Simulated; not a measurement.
**C2H10GaP: one molecule under many settings**

Aim: run C2H10GaP under a spread of inputs, and see what each costs and gives.

The runs use an electronic-structure code, Gaussian basis; the settings change from run to run.

### Step 1. The geometry

The structure was relaxed beforehand with PBE0-D4 in a triple-zeta def2 set.

SMILES `[CH3][GaH-]([CH3])[PH3+]`, 14 atoms, charge 0, spin multiplicity 1.

Atoms are counted from 1 here; the program's logs count them from 0.

Bond lengths: C1–Ga2 1.990 Å, C1–H5 1.093 Å, C1–H6 1.094 Å, C1–H7 1.092 Å, Ga2–C3 1.990 Å, Ga2–P4 2.585 Å, Ga2–H8 1.588 Å, C3–H9 1.094 Å, C3–H10 1.092 Å, C3–H11 1.093 Å, P4–H12 1.411 Å, P4–H13 1.412 Å, P4–H14 1.411 Å. Angles: Ga2–C1–H5 112.0°, Ga2–C1–H6 109.0°, Ga2–C1–H7 112.4°, H5–C1–H6 107.3°, H5–C1–H7 108.6°, H6–C1–H7 107.3°, C1–Ga2–C3 119.0°, C1–Ga2–P4 98.8°, C1–Ga2–H8 118.3°, C3–Ga2–P4 98.8°, C3–Ga2–H8 118.3°, P4–Ga2–H8 93.6°, Ga2–C3–H9 109.0°, Ga2–C3–H10 112.5°, Ga2–C3–H11 112.0°, H9–C3–H10 107.3°, H9–C3–H11 107.3°, H10–C3–H11 108.6° and more.

### Step 2. RPA/pcseg-2

This run has the search for lower states set to full.

in.yaml reads:

```yaml
crystal:
  periodic: [false, false, false]
  atoms:
    - {symbol: C, position_ang: [-1.033522, 1.129665, -1.319827]}
    - {symbol: Ga, position_ang: [-0.345348, 0.611721, 0.473934]}
    - {symbol: C, position_ang: [1.579598, 0.899034, 0.887767]}
    - {symbol: P, position_ang: [-0.302207, -1.953263, 0.155084]}
    - {symbol: H, position_ang: [-0.339776, 0.857185, -2.118894]}
    - {symbol: H, position_ang: [-1.158053, 2.216174, -1.353253]}
    - {symbol: H, position_ang: [-2.007183, 0.685090, -1.537298]}
    - {symbol: H, position_ang: [-1.372769, 0.543587, 1.682601]}
    - {symbol: H, position_ang: [1.743964, 1.959963, 1.098733]}
    - {symbol: H, position_ang: [1.905357, 0.339457, 1.767362]}
    - {symbol: H, position_ang: [2.223427, 0.631316, 0.046402]}
    - {symbol: H, position_ang: [0.109257, -2.768974, 1.230714]}
    - {symbol: H, position_ang: [0.492153, -2.554530, -0.846061]}
    - {symbol: H, position_ang: [-1.507799, -2.625623, -0.138464]}
basis:
  gaussian: {orbitals: pcseg-2}
hamiltonian: {xc: {name: r2SCAN}}
correlation: {method: rpa}
scf: {lower_state_search: full}
```

On the command line:

```
dft run in.yaml --threads 4 --pin off --events-out ev --progress --plain --max-ram 11315MiB
```

The program printed:

```text
Functional definition: r2SCAN
  name "r2SCAN"
  cite "Furness, Kaplan, Ning, Perdew & Sun, J. Phys. Chem. Lett. 11, 8208 (2020) doi:10.1021/acs.jpclett.0c02405"
  cite "Furness, Kaplan, Ning, Perdew & Sun, J. Phys. Chem. Lett. 11, 9248 (2020) doi:10.1021/acs.jpclett.0c03077"
  parent r2scan
  parameter k0 = 0.174
  parameter k1 = 0.065
  parameter a1 = 4.9479
  exchange = r2scan_x(k0 = k0, k1 = k1, a1 = a1)
  correlation = r2scan_c
1613 factors; integrals over basis functions are off by at most 1.0e-3 eV
mean field evaluation 1: about -63886.6926 eV, gradient 8.7e1 eV
mean field evaluation 2: about -63886.6787 eV, gradient 8.7e1 eV
mean field evaluation 4: about -63902.4015 eV, gradient 1.8e1 eV
mean field evaluation 8: about -63903.6052 eV, gradient 6.5e-1 eV
mean field evaluation 16: about -63903.6083 eV, gradient 2.6e-4 eV
mean field -63903.60829580 eV, -2348.4142894492 hartree, gradient 3.9e-6 eV, S^2 0.000000; 0 other end points of the search recorded, 0 dependent functions left out
16 core orbitals not correlated: weight in the atoms' cores, before any rotation towards them, 1.000 or more for the frozen orbitals, at most 0.000 for the correlated occupied ones
reference -63825.17175536 eV, -2345.5317997544 hartree; 18, 18 occupied and 243, 243 virtual orbitals, 1613 factors
Total energy: -63857.88643376 eV, -2346.7340420108 hartree
```

Wall time 11 s (4 threads of Arm Neoverse V1, shared host); peak memory 0.7 GiB.

### Step 3. HSE06/def2-SVP

Options: unrestricted orbitals, atoms shaken by 0.08 Å, D3(BJ) with three-body dispersion.

in.yaml reads:

```yaml
crystal:
  periodic: [false, false, false]
  atoms:
    - {symbol: C, position_ang: [-1.091757, 1.142585, -1.305767]}
    - {symbol: Ga, position_ang: [-0.307637, 0.445446, 0.471824]}
    - {symbol: C, position_ang: [1.540287, 0.894690, 0.707313]}
    - {symbol: P, position_ang: [-0.153196, -1.868741, 0.097027]}
    - {symbol: H, position_ang: [-0.338850, 0.823711, -1.961245]}
    - {symbol: H, position_ang: [-1.388683, 2.179159, -1.331721]}
    - {symbol: H, position_ang: [-2.007287, 0.545972, -1.418206]}
    - {symbol: H, position_ang: [-1.338089, 0.463395, 1.624021]}
    - {symbol: H, position_ang: [1.795371, 2.113025, 1.026573]}
    - {symbol: H, position_ang: [1.677388, 0.207333, 1.790110]}
    - {symbol: H, position_ang: [2.290146, 0.730263, -0.025095]}
    - {symbol: H, position_ang: [0.033692, -2.711716, 1.338634]}
    - {symbol: H, position_ang: [0.499289, -2.515001, -0.933720]}
    - {symbol: H, position_ang: [-1.419415, -2.507398, -0.138144]}
basis:
  gaussian: {orbitals: def2-SVP}
magnetization: {spin_polarized: true, initial_magnetization: 0}
hamiltonian: {xc: {name: HSE06}, dispersion: d3bjatm}
```

The command is unchanged.

The program printed, shortened:

```text
Functional definition: HSE06
  name "HSE06"
  cite "Heyd, Scuseria & Ernzerhof, J. Chem. Phys. 118, 8207 (2003) doi:10.1063/1.1564060"
  cite "Krukau, Vydrov, Izmaylov & Scuseria, J. Chem. Phys. 125, 224106 (2006) doi:10.1063/1.2404663"
  cite "Heyd & Scuseria, J. Chem. Phys. 120, 7274 (2004) doi:10.1063/1.1668634"
  cite "Ernzerhof & Perdew, J. Chem. Phys. 109, 3313 (1998) doi:10.1063/1.476928"
  cite "Perdew, Burke & Ernzerhof, Phys. Rev. Lett. 77, 3865 (1996) doi:10.1103/PhysRevLett.77.3865"
  parent pbe
[...]
  # The whole range is PBE's own exchange, as in plane waves. The composition of these papers is wPBEh.
[...]
1293 factors; integrals over basis functions are off by at most 1.3e-3 eV
113 factors; integrals over basis functions are off by at most 4.3e-7 eV
[...]
mean field -63877.13254046 eV, -2347.4413233863 hartree, gradient 2.4e-5 eV, S^2 0.000000; 0 other end points of the search recorded, 0 dependent functions left out
reference -63877.13258261 eV, -2347.4413249355 hartree; 34, 34 occupied and 94, 94 virtual orbitals, 1293 factors
Total energy: -63877.35416044 eV, -2347.4494677703 hartree
```

Run time: 3.3 s. Hardware: 4 threads of Arm Neoverse V1, shared host.

⟨S²⟩ 0.000.

### Step 4. revPBE0/6-31G

Set apart from the defaults: charge +1, multiplicity 2, coordinates scaled by 1.12, D3(BJ) dispersion.

in.yaml reads:

```yaml
crystal:
  periodic: [false, false, false]
  atoms:
    - {symbol: C, position_ang: [-1.157544, 1.265225, -1.478206]}
    - {symbol: Ga, position_ang: [-0.386789, 0.685127, 0.530806]}
    - {symbol: C, position_ang: [1.769150, 1.006918, 0.994300]}
    - {symbol: P, position_ang: [-0.338472, -2.187654, 0.173694]}
    - {symbol: H, position_ang: [-0.380549, 0.960047, -2.373162]}
    - {symbol: H, position_ang: [-1.297020, 2.482114, -1.515643]}
    - {symbol: H, position_ang: [-2.248045, 0.767301, -1.721774]}
    - {symbol: H, position_ang: [-1.537501, 0.608818, 1.884513]}
    - {symbol: H, position_ang: [1.953240, 2.195159, 1.230581]}
    - {symbol: H, position_ang: [2.134000, 0.380192, 1.979445]}
    - {symbol: H, position_ang: [2.490239, 0.707073, 0.051970]}
    - {symbol: H, position_ang: [0.122368, -3.101251, 1.378400]}
    - {symbol: H, position_ang: [0.551211, -2.861074, -0.947588]}
    - {symbol: H, position_ang: [-1.688735, -2.940698, -0.155079]}
basis:
  gaussian: {orbitals: 6-31G}
total_charge: 1
magnetization: {spin_polarized: true, initial_magnetization: 1}
hamiltonian: {xc: {name: revPBE0}, dispersion: d3bj}
output: {forces: true}
```

Launched as before.

The program printed, shortened:

```text
Functional definition: revPBE0
  name "revPBE0"
  cite "Zhang & Yang, Phys. Rev. Lett. 80, 890 (1998) doi:10.1103/PhysRevLett.80.890"
  cite "Adamo & Barone, J. Chem. Phys. 110, 6158 (1999) doi:10.1063/1.478522"
  cite "Perdew, Burke & Ernzerhof, Phys. Rev. Lett. 77, 3865 (1996) doi:10.1103/PhysRevLett.77.3865"
[...]
964 factors; integrals over basis functions are off by at most 3.2e-4 eV
[...]
mean field -63875.27785923 eV, -2347.3731651083 hartree, gradient 3.8e-6 eV, S^2 0.777587; 2 other end points of the search recorded, 0 dependent functions left out
[...]
reference -63875.27790190 eV, -2347.3731666764 hartree; 34, 33 occupied and 46, 47 virtual orbitals, 964 factors
Total energy: -63875.78848058 eV, -2347.3919300968 hartree
Atom 0 at    -1.157544     1.265225    -1.478206 Å, force    -0.553606     1.461660    -3.504269 eV/Å
[...]
Atom 4 at    -0.380549     0.960047    -2.373162 Å, force    -1.750307     0.613774     2.546980 eV/Å
Atom 5 at    -1.297020     2.482114    -1.515643 Å, force     0.545826    -3.004995     0.560520 eV/Å
Atom 6 at    -2.248045     0.767301    -1.721774 Å, force     2.749094     0.819314     1.308537 eV/Å
Atom 7 at    -1.537501     0.608818     1.884513 Å, force     1.269086     0.149669    -1.486593 eV/Å
Atom 8 at     1.953240     2.195159     1.230581 Å, force    -0.946468    -2.872950    -0.700812 eV/Å
Atom 9 at     2.134000     0.380192     1.979445 Å, force    -1.646032     1.208095    -2.402407 eV/Å
Atom 10 at     2.490239     0.707073     0.051970 Å, force    -2.152477     0.648599     2.207851 eV/Å
Atom 11 at     0.122368    -3.101251     1.378400 Å, force    -0.647630     1.318411    -1.649830 eV/Å
Atom 12 at     0.551211    -2.861074    -0.947588 Å, force    -1.225098     0.949998     1.546378 eV/Å
Atom 13 at    -1.688735    -2.940698    -0.155079 Å, force     1.858753     1.096012     0.472313 eV/Å
Dipole moment:     0.272777    -0.099435    -0.333708 e Å
```

Wall time 3.6 s (4 threads of Arm Neoverse V1, shared host).

Largest force 3.837 eV/Å, ⟨S²⟩ 0.778.

### Step 5. HSE06/def2-mTZVP

This run has a grid of angular degree 47, D3(BJ) with three-body dispersion.

in.yaml reads:

```yaml
crystal:
  periodic: [false, false, false]
  atoms:
    - {symbol: C, position_ang: [-1.033522, 1.129665, -1.319827]}
    - {symbol: Ga, position_ang: [-0.345348, 0.611721, 0.473934]}
    - {symbol: C, position_ang: [1.579598, 0.899034, 0.887767]}
    - {symbol: P, position_ang: [-0.302207, -1.953263, 0.155084]}
    - {symbol: H, position_ang: [-0.339776, 0.857185, -2.118894]}
    - {symbol: H, position_ang: [-1.158053, 2.216174, -1.353253]}
    - {symbol: H, position_ang: [-2.007183, 0.685090, -1.537298]}
    - {symbol: H, position_ang: [-1.372769, 0.543587, 1.682601]}
    - {symbol: H, position_ang: [1.743964, 1.959963, 1.098733]}
    - {symbol: H, position_ang: [1.905357, 0.339457, 1.767362]}
    - {symbol: H, position_ang: [2.223427, 0.631316, 0.046402]}
    - {symbol: H, position_ang: [0.109257, -2.768974, 1.230714]}
    - {symbol: H, position_ang: [0.492153, -2.554530, -0.846061]}
    - {symbol: H, position_ang: [-1.507799, -2.625623, -0.138464]}
basis:
  gaussian: {orbitals: def2-mTZVP, final_grid: {core_spheres: 20, valence_spheres: 16, degree: 47}}
hamiltonian: {xc: {name: HSE06}, dispersion: d3bjatm}
output: {forces: true}
```

The command is unchanged.

The program printed, shortened:

```text
Functional definition: HSE06
  name "HSE06"
  cite "Heyd, Scuseria & Ernzerhof, J. Chem. Phys. 118, 8207 (2003) doi:10.1063/1.1564060"
  cite "Krukau, Vydrov, Izmaylov & Scuseria, J. Chem. Phys. 125, 224106 (2006) doi:10.1063/1.2404663"
  cite "Heyd & Scuseria, J. Chem. Phys. 120, 7274 (2004) doi:10.1063/1.1668634"
  cite "Ernzerhof & Perdew, J. Chem. Phys. 109, 3313 (1998) doi:10.1063/1.476928"
  cite "Perdew, Burke & Ernzerhof, Phys. Rev. Lett. 77, 3865 (1996) doi:10.1103/PhysRevLett.77.3865"
  parent pbe
[...]
  # The whole range is PBE's own exchange, as in plane waves. The composition of these papers is wPBEh.
[...]
1218 factors; integrals over basis functions are off by at most 1.1e-3 eV
160 factors; integrals over basis functions are off by at most 3.9e-7 eV
[...]
Atom 4 at    -0.339776     0.857185    -2.118894 Å, force    -0.010810     0.009179    -0.029990 eV/Å
Atom 5 at    -1.158053     2.216174    -1.353253 Å, force    -0.012733     0.007920    -0.032820 eV/Å
Atom 6 at    -2.007183     0.685090    -1.537298 Å, force    -0.010775     0.010763    -0.029755 eV/Å
Atom 7 at    -1.372769     0.543587     1.682601 Å, force    -0.040741     0.002295     0.048749 eV/Å
Atom 8 at     1.743964     1.959963     1.098733 Å, force     0.035158     0.004084     0.007843 eV/Å
Atom 9 at     1.905357     0.339457     1.767362 Å, force     0.031801     0.006935     0.006816 eV/Å
Atom 10 at     2.223427     0.631316     0.046402 Å, force     0.032001     0.005554     0.006823 eV/Å
Atom 11 at     0.109257    -2.768974     1.230714 Å, force     0.017749    -0.038429     0.050581 eV/Å
Atom 12 at     0.492153    -2.554530    -0.846061 Å, force     0.037162    -0.027670    -0.046776 eV/Å
Atom 13 at    -1.507799    -2.625623    -0.138464 Å, force    -0.056272    -0.031942    -0.012099 eV/Å
Dipole moment:     0.065133    -0.711290    -0.151271 e Å
```

It took 3.7 s on 4 threads of Arm Neoverse V1, shared host.

Largest force 0.066 eV/Å, dipole 3.51 D.

(Continued in part 2 of 2.)
